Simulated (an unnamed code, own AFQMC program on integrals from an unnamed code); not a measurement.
# BeS+ (doublet): AFQMC on the coupled-cluster ladder, 6-31G

How near does AFQMC come to the top of the ladder for BeS+ (doublet)?

Method: 6-31G, frozen cores; program: unnamed code, Gaussian basis, and an in-house AFQMC program on its integrals; all values are calculated.

Plan: Full CI; PBE (unrestricted); r2SCAN (unrestricted); PBE0 (unrestricted); B3LYP (unrestricted); wB97M-V (unrestricted); B2PLYP (unrestricted); CCSD(T) on UHF; Full CI; Full CI (quartet); CCSDT(Q) on UHF; CCSDTQ on UHF; CCSD(T) on UHF; CCSD(T) on UHF; PBE (unrestricted); r2SCAN (unrestricted); PBE0 (unrestricted); B3LYP (unrestricted); wB97M-V (unrestricted); B2PLYP (unrestricted); Phaseless AFQMC, single-determinant trial on UHF; Free-projection AFQMC, CISD trial on UHF; Free-projection AFQMC, CID trial on UHF; Free-projection AFQMC, first-order trial on UHF.

1 further run of the same task is left out (it didn't finish).

## 1. What is computed

The geometry is a PBE0/def2-TZVP stationary point (not a proven minimum).

2 atoms, charge 1, spin multiplicity 2.

Atoms are counted from 1 here; the program's logs count them from 0.

Bond lengths: S1–Be2 1.843 Å.

## 2. Full CI

in.yaml

```yaml
crystal:
  periodic: [false, false, false]
  atoms:
    - {symbol: S, position_ang: [0.000000, 0.000000, 0.000000]}
    - {symbol: Be, position_ang: [0.000000, 0.000000, 1.842500]}
basis:
  gaussian: {orbitals: 6-31G}
total_charge: 1
magnetization: {spin_polarized: false, initial_magnetization: 1}
correlation: {method: fci, electrons: outside_noble_gas}
```

The run is started by

```
dft run in.yaml --threads 1 --pin off --events-out ev --progress --plain --max-ram 1843MiB
```

The program printed:

```text
Functional definition: HF
  name "HF"
  cite "Fock, Z. Phys. 61, 126 (1930) doi:10.1007/BF01340294"
  parent pbe
  exchange = exact_x
  correlation = 0
435 factors; integrals over basis functions are off by at most 1.3e-7 eV
mean field evaluation 1: about -11203.5934 eV, gradient 1.9e1 eV
mean field evaluation 2: about -11203.5961 eV, gradient 1.9e1 eV
mean field evaluation 4: about -11205.3887 eV, gradient 1.8e0 eV
mean field evaluation 8: about -11205.4287 eV, gradient 1.1e-3 eV
mean field evaluation 16: about -11205.4287 eV, gradient 4.8e-6 eV
mean field -11205.42866680 eV, -411.7919081925 hartree, gradient 2.1e-6 eV, S^2 0.750000; 2 other end points of the search recorded, 0 dependent functions left out
mean field evaluation 32: about -11205.4509 eV, gradient 2.0e-4 eV
mean field evaluation 64: about -11205.1087 eV, gradient 4.5e0 eV
6 core orbitals not correlated: weight in the atoms' cores, before any rotation towards them, 1.000 or more for the frozen orbitals, at most 0.000 for the correlated occupied ones
reference -11205.42866680 eV, -411.7919081925 hartree; 4, 3 occupied and 12, 13 virtual orbitals, 435 factors
state -11207.19783889 eV, -411.8569240676 hartree
Total energy: -11207.19783889 eV, -411.8569240676 hartree
```

Wall time 2 s (1 thread of Intel Xeon 6975P-C (Granite Rapids), shared host).

From the report: 254,800 determinants, symmetry B2.

## 3. PBE (unrestricted)

Edit in.yaml of step 2 so:

```diff
@@ -8,3 +8,4 @@
 total_charge: 1
-magnetization: {spin_polarized: false, initial_magnetization: 1}
-correlation: {method: fci, electrons: outside_noble_gas}
+magnetization: {spin_polarized: true, initial_magnetization: 1}
+hamiltonian: {xc: {name: PBE}}
+output: {orbitals: {seedname: orbitals}}
```

Launched as before.

The program printed:

```text
Functional definition: PBE
  name "PBE"
  cite "Perdew, Burke & Ernzerhof, Phys. Rev. Lett. 77, 3865 (1996) doi:10.1103/PhysRevLett.77.3865"
  parent pbe
  parameter kappa = 0.804
  parameter beta = 0.06672455060314922
  exchange = pbe_x(kappa = kappa, mu = beta*pi^2/3)
  correlation = pbe_c(beta = beta)
265 factors; integrals over basis functions are off by at most 2.4e-4 eV
mean field evaluation 1: about -11213.7731 eV, gradient 2.5e1 eV
mean field evaluation 2: about -11134.8278 eV, gradient 8.8e1 eV
mean field evaluation 4: about -11219.5526 eV, gradient 3.5e0 eV
mean field evaluation 8: about -11219.6607 eV, gradient 1.2e-2 eV
mean field evaluation 16: about -11214.1638 eV, gradient 1.2e1 eV
mean field evaluation 32: about -11217.6782 eV, gradient 2.0e0 eV
mean field -11219.66071494 eV, -412.3149263148 hartree, gradient 4.0e-5 eV, S^2 0.752333; 6 other end points of the search recorded, 0 dependent functions left out
reference -11219.66074253 eV, -412.3149273289 hartree; 10, 9 occupied and 12, 13 virtual orbitals, 265 factors
Total energy: -11219.66074253 eV, -412.3149273289 hartree
```

It took 0.57 s on 1 thread of Intel Xeon 6975P-C (Granite Rapids), shared host.

From the report: ⟨S²⟩ of the determinant 0.752 (pure doublet: 0.75).

## 4. r2SCAN (unrestricted)

Edit in.yaml of step 3 so:

```diff
@@ -9,3 +9,2 @@
 magnetization: {spin_polarized: true, initial_magnetization: 1}
-hamiltonian: {xc: {name: PBE}}
-output: {orbitals: {seedname: orbitals}}
+hamiltonian: {xc: {name: r2SCAN}}
```

The command is unchanged.

The program printed:

```text
Functional definition: r2SCAN
  name "r2SCAN"
  cite "Furness, Kaplan, Ning, Perdew & Sun, J. Phys. Chem. Lett. 11, 8208 (2020) doi:10.1021/acs.jpclett.0c02405"
  cite "Furness, Kaplan, Ning, Perdew & Sun, J. Phys. Chem. Lett. 11, 9248 (2020) doi:10.1021/acs.jpclett.0c03077"
  parent r2scan
  parameter k0 = 0.174
  parameter k1 = 0.065
  parameter a1 = 4.9479
  exchange = r2scan_x(k0 = k0, k1 = k1, a1 = a1)
  correlation = r2scan_c
265 factors; integrals over basis functions are off by at most 2.4e-4 eV
mean field evaluation 1: about -11219.2215 eV, gradient 2.3e1 eV
mean field evaluation 2: about -11177.8508 eV, gradient 7.5e1 eV
mean field evaluation 4: about -11224.1424 eV, gradient 1.9e0 eV
mean field evaluation 8: about -11224.1677 eV, gradient 1.3e-2 eV
mean field evaluation 16: about -11224.1326 eV, gradient 1.1e0 eV
mean field -11224.16775099 eV, -412.4805568349 hartree, gradient 8.0e-5 eV, S^2 0.754093; 3 other end points of the search recorded, 0 dependent functions left out
reference -11224.16776057 eV, -412.4805571869 hartree; 10, 9 occupied and 12, 13 virtual orbitals, 265 factors
Total energy: -11224.16776057 eV, -412.4805571869 hartree
```

Run time: 0.78 s. Hardware: 1 thread of Intel Xeon 6975P-C (Granite Rapids), shared host.

From the report: ⟨S²⟩ of the determinant 0.754 (pure doublet: 0.75).

## 5. PBE0 (unrestricted)

Edit in.yaml of step 4 so:

```diff
@@ -9,2 +9,3 @@
 magnetization: {spin_polarized: true, initial_magnetization: 1}
-hamiltonian: {xc: {name: r2SCAN}}
+hamiltonian: {xc: {name: PBE0}}
+output: {orbitals: {seedname: orbitals}}
```

Same command.

The program printed:

```text
Functional definition: PBE0
  name "PBE0"
  cite "Adamo & Barone, J. Chem. Phys. 110, 6158 (1999) doi:10.1063/1.478522"
  cite "Perdew, Burke & Ernzerhof, Phys. Rev. Lett. 77, 3865 (1996) doi:10.1103/PhysRevLett.77.3865"
  parent pbe
  parameter a = 0.25
  parameter kappa = 0.804
  parameter beta = 0.06672455060314922
  exchange = (1 - a)*pbe_x(kappa = kappa, mu = beta*pi^2/3) + a*exact_x
  correlation = pbe_c(beta = beta)
265 factors; integrals over basis functions are off by at most 2.4e-4 eV
mean field evaluation 1: about -11216.2792 eV, gradient 2.2e1 eV
mean field evaluation 2: about -11193.6277 eV, gradient 6.0e1 eV
mean field evaluation 4: about -11220.5821 eV, gradient 9.2e-1 eV
mean field evaluation 8: about -11220.6500 eV, gradient 1.2e-2 eV
mean field evaluation 16: about -11220.6500 eV, gradient 2.4e-5 eV
mean field -11220.65002378 eV, -412.3512827442 hartree, gradient 2.4e-5 eV, S^2 0.752928; 1 other end points of the search recorded, 0 dependent functions left out
reference -11220.65004443 eV, -412.3512835030 hartree; 10, 9 occupied and 12, 13 virtual orbitals, 265 factors
Total energy: -11220.65004443 eV, -412.3512835030 hartree
```

Wall time 0.33 s (1 thread of Intel Xeon 6975P-C (Granite Rapids), shared host).

From the report: ⟨S²⟩ of the determinant 0.753 (pure doublet: 0.75).

## 6. B3LYP (unrestricted)

Edit in.yaml of step 5 so:

```diff
@@ -9,3 +9,2 @@
 magnetization: {spin_polarized: true, initial_magnetization: 1}
-hamiltonian: {xc: {name: PBE0}}
-output: {orbitals: {seedname: orbitals}}
+hamiltonian: {xc: {name: B3LYP}}
```

Same command.

The program printed, cut to the lines that bear on the results:

```text
Functional definition: B3LYP
  name "B3LYP"
  cite "Stephens, Devlin, Chabalowski & Frisch, J. Phys. Chem. 98, 11623 (1994) doi:10.1021/j100096a001"
  cite "Becke, Phys. Rev. A 38, 3098 (1988) doi:10.1103/PhysRevA.38.3098"
  cite "Lee, Yang & Parr, Phys. Rev. B 37, 785 (1988) doi:10.1103/PhysRevB.37.785"
  cite "Vosko, Wilk & Nusair, Can. J. Phys. 58, 1200 (1980) doi:10.1139/p80-159"
[...]
265 factors; integrals over basis functions are off by at most 2.4e-4 eV
[...]
mean field -11225.82006712 eV, -412.5412783327 hartree, gradient 1.3e-5 eV, S^2 0.752765; 1 other end points of the search recorded, 0 dependent functions left out
reference -11225.82024677 eV, -412.5412849345 hartree; 10, 9 occupied and 12, 13 virtual orbitals, 265 factors
Total energy: -11225.82024677 eV, -412.5412849345 hartree
```

Wall time 0.33 s (1 thread of Intel Xeon 6975P-C (Granite Rapids), shared host).

From the report: ⟨S²⟩ of the determinant 0.753 (pure doublet: 0.75).

## 7. wB97M-V (unrestricted)

Edit in.yaml of step 6 so:

```diff
@@ -9,2 +9,3 @@
 magnetization: {spin_polarized: true, initial_magnetization: 1}
-hamiltonian: {xc: {name: B3LYP}}
+hamiltonian: {xc: {name: wB97M-V}}
+output: {orbitals: {seedname: orbitals}}
```

Launched as before.

The program printed, cut to the lines that bear on the results:

```text
Functional definition: wB97M-V
  name "wB97M-V"
  cite "Mardirossian & Head-Gordon, J. Chem. Phys. 144, 214110 (2016) doi:10.1063/1.4952647"
  cite "Becke, J. Chem. Phys. 107, 8554 (1997) doi:10.1063/1.475007"
  cite "Vydrov & Van Voorhis, J. Chem. Phys. 133, 244103 (2010) doi:10.1063/1.3521275"
  # Of w^i u^j: cxij and so on, Table III.
[...]
  gx(w, u) = 1 - cx + cx01*u + cx10*w
  gss(w, u) = css00 + css04*u^4 + css10*w + css20*w^2 + css43*w^4*u^3
  gos(w, u) = cos00 + cos10*w + (cos20 + cos21*u)*w^2 + (cos60 + cos61*u)*w^6
[...]
      + integral(e_c_pw_mod_opposite_spin*gos(b97_w_opposite, b97_u_opposite)) + vv10(b, c)
265 factors; integrals over basis functions are off by at most 2.4e-4 eV
93 factors; integrals over basis functions are off by at most 2.3e-5 eV
[...]
mean field -11224.52707207 eV, -412.4937616407 hartree, gradient 6.0e-5 eV, S^2 0.752381; 0 other end points of the search recorded, 0 dependent functions left out
reference -11224.52710422 eV, -412.4937628222 hartree; 10, 9 occupied and 12, 13 virtual orbitals, 265 factors
Total energy: -11224.52710422 eV, -412.4937628222 hartree
```

Wall time 1.2 s (1 thread of Intel Xeon 6975P-C (Granite Rapids), shared host).

From the report: ⟨S²⟩ of the determinant 0.752 (pure doublet: 0.75).

## 8. B2PLYP (unrestricted)

Edit in.yaml of step 7 so:

```diff
@@ -9,3 +9,3 @@
 magnetization: {spin_polarized: true, initial_magnetization: 1}
-hamiltonian: {xc: {name: wB97M-V}}
-output: {orbitals: {seedname: orbitals}}
+hamiltonian: {xc: {name: B2PLYP}}
+correlation: {electrons: outside_noble_gas}
```

Same command.

The program printed, cut to the lines that bear on the results:

```text
Functional definition: B2PLYP
  name "B2PLYP"
  cite "Grimme, J. Chem. Phys. 124, 034108 (2006) doi:10.1063/1.2148954"
  cite "Becke, Phys. Rev. A 38, 3098 (1988) doi:10.1103/PhysRevA.38.3098"
  cite "Lee, Yang & Parr, Phys. Rev. B 37, 785 (1988) doi:10.1103/PhysRevB.37.785"
[...]
265 factors; integrals over basis functions are off by at most 2.4e-4 eV
[...]
mean field -11219.83546152 eV, -412.3213481331 hartree, gradient 3.9e-6 eV, S^2 0.754509; 2 other end points of the search recorded, 0 dependent functions left out
6 core orbitals not correlated: weight in the atoms' cores, before any rotation towards them, 1.000 or more for the frozen orbitals, at most 0.000 for the correlated occupied ones
reference -11219.83557563 eV, -412.3213523266 hartree; 4, 3 occupied and 12, 13 virtual orbitals, 265 factors
second order -1.90937186 eV of doubles, -0.00000000 eV of singles
Total energy: -11220.35110603 eV, -412.3402977194 hartree
```

It took 0.57 s on 1 thread of Intel Xeon 6975P-C (Granite Rapids), shared host.

From the report: ⟨S²⟩ of the determinant 0.755 (pure doublet: 0.75).

## 9. CCSD(T) on UHF

Edit in.yaml of step 8 so:

```diff
@@ -9,3 +9,2 @@
 magnetization: {spin_polarized: true, initial_magnetization: 1}
-hamiltonian: {xc: {name: B2PLYP}}
-correlation: {electrons: outside_noble_gas}
+correlation: {method: ccsd_t, electrons: outside_noble_gas, hamiltonian_folder: ham}
```

The command is unchanged.

The program printed, cut to the lines that bear on the results:

```text
Functional definition: HF
  name "HF"
  cite "Fock, Z. Phys. 61, 126 (1930) doi:10.1007/BF01340294"
  parent pbe
[...]
265 factors; integrals over basis functions are off by at most 2.4e-4 eV
[...]
mean field -11205.45078310 eV, -411.7927209516 hartree, gradient 2.0e-6 eV, S^2 0.758913; 15 other end points of the search recorded, 0 dependent functions left out
determinant -11205.45078310 eV, -411.7927209516 hartree, with singles and doubles -11207.09950934 eV, -411.8533105234 hartree
determinant -11204.46788139 eV, -411.7565999798 hartree, with singles and doubles -11205.34063857 eV, -411.7886732148 hartree
determinant -11203.74812744 eV, -411.7301495101 hartree, with singles and doubles -11205.20233664 eV, -411.7835907128 hartree
determinant -11203.36705535 eV, -411.7161453693 hartree, with singles and doubles -11205.14748328 eV, -411.7815748888 hartree
[...]
determinant -11204.46788139 eV, -411.7565999798 hartree, with singles and doubles -11205.35871746 eV, -411.7893376017 hartree
determinant -11203.74812744 eV, -411.7301495101 hartree, with singles and doubles -11205.17834445 eV, -411.7827090159 hartree
determinant -11201.99205042 eV, -411.6656148700 hartree, with singles and doubles -11203.77622088 eV, -411.7311819251 hartree
6 core orbitals not correlated: weight in the atoms' cores, before any rotation towards them, 1.000 or more for the frozen orbitals, at most 0.000 for the correlated occupied ones
reference -11205.45078310 eV, -411.7927209516 hartree; 4, 3 occupied and 12, 13 virtual orbitals, 265 factors
second order -1.37103458 eV of doubles, -0.00000000 eV of singles
cycle   1  -1.65872041 eV  change   -6.6e-4 eV  update   1.9e-3
[...]
cycle   9  -1.66061290 eV  change    1.3e-6 eV  update   2.5e-6
perturbative correction -0.07130161 eV, -0.0026202859 hartree
Total energy: -11207.18269761 eV, -411.8563676359 hartree
```

It took 0.96 s on 1 thread of Intel Xeon 6975P-C (Granite Rapids), shared host.

From the report: ⟨S²⟩ of the determinant 0.759 (pure doublet: 0.75); correlation -1.7319 eV; T1 0.032; largest double amplitude 0.07.

This run also writes the integrals to the folder ham.

## 10. Full CI

in.yaml

```yaml
hamiltonian:
  integrals:
    folder: ../ham
correlation: {method: fci}
```

Same command.

The program printed:

```text
Functional definition: HF
  name "HF"
  cite "Fock, Z. Phys. 61, 126 (1930) doi:10.1007/BF01340294"
  parent pbe
  exchange = exact_x
  correlation = 0
reference -11205.45078310 eV, -411.7927209516 hartree; 4, 3 occupied and 12, 13 virtual orbitals, 265 factors
state -11207.19781550 eV, -411.8569232080 hartree
Total energy: -11207.19781550 eV, -411.8569232080 hartree
```

Run time: 3.1 s. Hardware: 1 thread of Intel Xeon 6975P-C (Granite Rapids), shared host.

From the report: 254,800 determinants.

## 11. Full CI (quartet)

in.yaml

```yaml
crystal:
  periodic: [false, false, false]
  atoms:
    - {symbol: S, position_ang: [0.000000, 0.000000, 0.000000]}
    - {symbol: Be, position_ang: [0.000000, 0.000000, 1.842500]}
basis:
  gaussian: {orbitals: 6-31G}
total_charge: 1
magnetization: {spin_polarized: false, initial_magnetization: 3}
correlation: {method: fci, electrons: outside_noble_gas}
```

The command is unchanged.

The program printed:

```text
Functional definition: HF
  name "HF"
  cite "Fock, Z. Phys. 61, 126 (1930) doi:10.1007/BF01340294"
  parent pbe
  exchange = exact_x
  correlation = 0
435 factors; integrals over basis functions are off by at most 1.3e-7 eV
mean field evaluation 1: about -11203.8132 eV, gradient 7.1e0 eV
mean field evaluation 2: about -11203.8194 eV, gradient 7.1e0 eV
mean field evaluation 4: about -11204.5400 eV, gradient 4.5e-1 eV
mean field evaluation 8: about -11204.5429 eV, gradient 1.2e-4 eV
mean field -11204.54285499 eV, -411.7593552089 hartree, gradient 2.6e-6 eV, S^2 3.750000; 0 other end points of the search recorded, 0 dependent functions left out
mean field evaluation 16: about -11204.5972 eV, gradient 2.3e-1 eV
6 core orbitals not correlated: weight in the atoms' cores, before any rotation towards them, 1.000 or more for the frozen orbitals, at most 0.000 for the correlated occupied ones
reference -11204.54285499 eV, -411.7593552089 hartree; 5, 2 occupied and 11, 14 virtual orbitals, 435 factors
state -11205.54975686 eV, -411.7963581703 hartree
Total energy: -11205.54975686 eV, -411.7963581703 hartree
```

It took 1.3 s on 1 thread of Intel Xeon 6975P-C (Granite Rapids), shared host.

From the report: 132,480 determinants, symmetry A2.

## 12. CCSDT(Q) on UHF

Edit in.yaml of step 11 so:

```diff
@@ -8,3 +8,3 @@
 total_charge: 1
-magnetization: {spin_polarized: false, initial_magnetization: 3}
-correlation: {method: fci, electrons: outside_noble_gas}
+magnetization: {spin_polarized: true, initial_magnetization: 1}
+correlation: {method: ccsdt_q, electrons: outside_noble_gas}
```

Launched as before.

The program printed, cut to the lines that bear on the results:

```text
Functional definition: HF
  name "HF"
  cite "Fock, Z. Phys. 61, 126 (1930) doi:10.1007/BF01340294"
  parent pbe
[...]
435 factors; integrals over basis functions are off by at most 1.3e-7 eV
[...]
mean field -11205.45085586 eV, -411.7927236254 hartree, gradient 2.8e-6 eV, S^2 0.758913; 15 other end points of the search recorded, 0 dependent functions left out
determinant -11205.45085586 eV, -411.7927236254 hartree, with singles and doubles -11207.09957940 eV, -411.8533130982 hartree
determinant -11204.46791702 eV, -411.7566012894 hartree, with singles and doubles -11205.34068037 eV, -411.7886747510 hartree
determinant -11203.74816552 eV, -411.7301509097 hartree, with singles and doubles -11205.20238499 eV, -411.7835924892 hartree
determinant -11203.36713943 eV, -411.7161484590 hartree, with singles and doubles -11205.14755611 eV, -411.7815775654 hartree
[...]
determinant -11204.46791702 eV, -411.7566012894 hartree, with singles and doubles -11205.35875511 eV, -411.7893389852 hartree
determinant -11203.74816552 eV, -411.7301509097 hartree, with singles and doubles -11205.17837275 eV, -411.7827100560 hartree
determinant -11201.99209795 eV, -411.6656166167 hartree, with singles and doubles -11203.77640489 eV, -411.7311886875 hartree
6 core orbitals not correlated: weight in the atoms' cores, before any rotation towards them, 1.000 or more for the frozen orbitals, at most 0.000 for the correlated occupied ones
reference -11205.45085586 eV, -411.7927236254 hartree; 4, 3 occupied and 12, 13 virtual orbitals, 435 factors
second order -1.37105258 eV of doubles, -0.00000000 eV of singles
cycle   1  -1.51201003 eV  change   -1.4e-1 eV  update   8.4e-2
[...]
cycle  21  -1.75072938 eV  change   -5.1e-7 eV  update   6.1e-7
perturbative correction -0.00041871 eV, -0.0000153874 hartree
Total energy: -11207.20200395 eV, -411.8570771308 hartree
```

Run time: 2.1 s. Hardware: 1 thread of Intel Xeon 6975P-C (Granite Rapids), shared host.

From the report: ⟨S²⟩ of the determinant 0.759 (pure doublet: 0.75); correlation -1.7511 eV; T1 0.030; largest double amplitude 0.07.

## 13. CCSDTQ on UHF

Edit in.yaml of step 12 so:

```diff
@@ -9,2 +9,2 @@
 magnetization: {spin_polarized: true, initial_magnetization: 1}
-correlation: {method: ccsdt_q, electrons: outside_noble_gas}
+correlation: {method: ccsdtq, electrons: outside_noble_gas}
```

The command is unchanged.

The program printed, cut to the lines that bear on the results:

```text
Functional definition: HF
  name "HF"
  cite "Fock, Z. Phys. 61, 126 (1930) doi:10.1007/BF01340294"
  parent pbe
[...]
435 factors; integrals over basis functions are off by at most 1.3e-7 eV
[...]
mean field -11205.45085586 eV, -411.7927236254 hartree, gradient 2.8e-6 eV, S^2 0.758913; 15 other end points of the search recorded, 0 dependent functions left out
determinant -11205.45085586 eV, -411.7927236254 hartree, with singles and doubles -11207.09957940 eV, -411.8533130982 hartree
determinant -11204.46791702 eV, -411.7566012894 hartree, with singles and doubles -11205.34068037 eV, -411.7886747510 hartree
determinant -11203.74816552 eV, -411.7301509097 hartree, with singles and doubles -11205.20238499 eV, -411.7835924892 hartree
determinant -11203.36713943 eV, -411.7161484590 hartree, with singles and doubles -11205.14755611 eV, -411.7815775654 hartree
[...]
determinant -11205.45085586 eV, -411.7927236254 hartree, with singles and doubles -11207.10890421 eV, -411.8536557786 hartree
determinant -11204.46791702 eV, -411.7566012894 hartree, with singles and doubles -11205.35875511 eV, -411.7893389852 hartree
determinant -11203.74816552 eV, -411.7301509097 hartree, with singles and doubles -11205.17837275 eV, -411.7827100560 hartree
determinant -11201.99209795 eV, -411.6656166167 hartree, with singles and doubles -11203.77640489 eV, -411.7311886875 hartree
6 core orbitals not correlated: weight in the atoms' cores, before any rotation towards them, 1.000 or more for the frozen orbitals, at most 0.000 for the correlated occupied ones
reference -11205.45085586 eV, -411.7927236254 hartree; 4, 3 occupied and 12, 13 virtual orbitals, 435 factors
second order -1.37105258 eV of doubles, -0.00000000 eV of singles
cycle   1  -1.51201003 eV  change   -1.4e-1 eV  update   8.4e-2
[...]
cycle  23  -1.74818297 eV  change   -4.7e-7 eV  update   3.7e-7
Total energy: -11207.19903883 eV, -411.8569681646 hartree
```

Run time: 10 s. Hardware: 1 thread of Intel Xeon 6975P-C (Granite Rapids), shared host.

From the report: ⟨S²⟩ of the determinant 0.759 (pure doublet: 0.75); correlation -1.7482 eV; T1 0.029; largest double amplitude 0.07.

(Part 1 of 2 ends here.)
